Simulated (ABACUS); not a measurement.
A run of ABACUS 3.10.1:

The input run_abacus.py:

```python
"""Relaxation by an ASE optimiser with ABACUS as a small file-based calculator."""
import re
import subprocess
import numpy as np
from ase.calculators.calculator import Calculator, all_changes
from ase.filters import FrechetCellFilter
from ase.io import read
from ase.optimize import BFGS
from ase.stress import full_3x3_to_voigt_6_stress
from ase.units import Bohr, GPa

atoms = read("InP.cif")
atoms = atoms[(-atoms.numbers).argsort(kind="stable")]  # ABACUS lists atoms element by element
pseudo = {'In': 'In.upf', 'P': 'P.upf'}
orbital = {}
magmoms = None
kmesh = [6, 6, 3]
params = {
    'suffix': 'InP',
    'calculation': 'scf',
    'basis_type': 'pw',
    'pseudo_dir': './',
    'symmetry': 1,
    'dft_functional': 'pbe',
    'ecutwfc': 71,
    'pseudo_rcut': 10,
    'nspin': 1,
    'nbands': 22,
    'ks_solver': 'dav',
    'smearing_method': 'fd',
    'smearing_sigma': 0.00367493,
    'scf_thr': 1e-08,
    'scf_nmax': 100,
    'mixing_type': 'broyden',
    'mixing_beta': 0.7,
    'cal_force': 1,
    'cal_stress': 1,
    'kpar': 4,
}

def write_input(atoms):
    symbols = atoms.get_chemical_symbols()
    elements = list(dict.fromkeys(symbols))
    lines = ["ATOMIC_SPECIES"] + [f"{e} {atoms.get_masses()[symbols.index(e)]:.4f} {pseudo[e]}" for e in elements]
    if orbital:
        lines += ["", "NUMERICAL_ORBITAL"] + [orbital[e] for e in elements]
    lines += ["", "LATTICE_CONSTANT", f"{1 / Bohr:.10f}", "", "LATTICE_VECTORS"]
    lines += [" ".join(f"{x:.10f}" for x in v) for v in atoms.cell]
    lines += ["", "ATOMIC_POSITIONS", "Direct"]
    for e in elements:
        lines += ["", e, "0.0", str(symbols.count(e))]
        for i, p in enumerate(atoms.get_scaled_positions(wrap=False)):
            if symbols[i] == e:
                mag = "" if magmoms is None else " mag " + " ".join(str(x) for x in (magmoms[i] if isinstance(magmoms[i], list) else [magmoms[i]]))
                lines.append(" ".join(f"{x:.10f}" for x in p) + " 1 1 1" + mag)
    open("STRU", "w").write("\n".join(lines) + "\n")
    open("KPT", "w").write("K_POINTS\n0\nGamma\n%d %d %d 0 0 0\n" % tuple(kmesh))
    open("INPUT", "w").write("INPUT_PARAMETERS\n" + "".join(f"{k:<20s}{v}\n" for k, v in params.items()))

class Abacus(Calculator):
    implemented_properties = ["energy", "free_energy", "forces", "stress"]

    def calculate(self, atoms=None, properties=("energy",), system_changes=all_changes):
        super().calculate(atoms, properties, system_changes)
        write_input(self.atoms)
        subprocess.run(['mpirun', '-np', '4', 'abacus'], check=True)
        log = open("OUT.InP/running_scf.log").read()
        if "charge density convergence is achieved" not in log:
            raise RuntimeError("SCF not converged")
        rows = lambda title, n: np.array([l.split()[-3:] for l in log.split(title)[-1].split("\n")[2:2 + n]], float)
        energy = float(re.findall(r"FINAL_ETOT_IS (\S+)", log)[-1])
        stress = -rows("TOTAL-STRESS", 3) / 10 * GPa  # ABACUS prints kbar, compression positive
        self.results = dict(energy=energy, free_energy=energy, forces=rows("TOTAL-FORCE", len(self.atoms)), stress=full_3x3_to_voigt_6_stress(stress))

atoms.calc = Abacus()
opt = BFGS(FrechetCellFilter(atoms), logfile="opt.log", trajectory="relax.traj")
print("optimiser converged:", opt.run(fmax=0.03, steps=60))
```

InP.cif

```cif
data_InP
_cell_length_a 4.16811065
_cell_length_b 4.16811065
_cell_length_c 6.83999007
_cell_angle_alpha 90.00000000
_cell_angle_beta 90.00000000
_cell_angle_gamma 120.00000000
_space_group_name_H-M_alt 'P1'
_space_group_name_Hall 'P 1'
_space_group_IT_number 1
loop_
_space_group_symop_operation_xyz
'x,y,z'
loop_
_atom_site_label
_atom_site_type_symbol
_atom_site_symmetry_multiplicity
_atom_site_Wyckoff_symbol
_atom_site_fract_x
_atom_site_fract_y
_atom_site_fract_z
_atom_site_occupancy
In1 In 1 a 0.3333333333 0.6666666667 0.0001962500 1
In2 In 1 a 0.6666666667 0.3333333333 0.5001962500 1
P1 P 1 a 0.3333333333 0.6666666667 0.3748047500 1
P2 P 1 a 0.6666666667 0.3333333333 0.8748047500 1
```

Potentials or basis: PseudoDojo NC SR 0.4.1 PBE standard, plane waves.

Run with:

```sh
$ OMP_NUM_THREADS=1 python run_abacus.py > log
```

Hardware: 4 MPI ranks on Intel(R) Xeon(R) Platinum 8259CL CPU @ 2.50GHz (Skylake/Cascade Lake), on a shared host.

Estimate the wall time of this run.

Wall time 49 s on 4 MPI ranks on Intel(R) Xeon(R) Platinum 8259CL CPU @ 2.50GHz (Skylake/Cascade Lake) (shared host), peak memory 0.56 GiB a rank. Counts: scf iterations 8, k points 14, bands 22, ion steps 3, ranks 4.
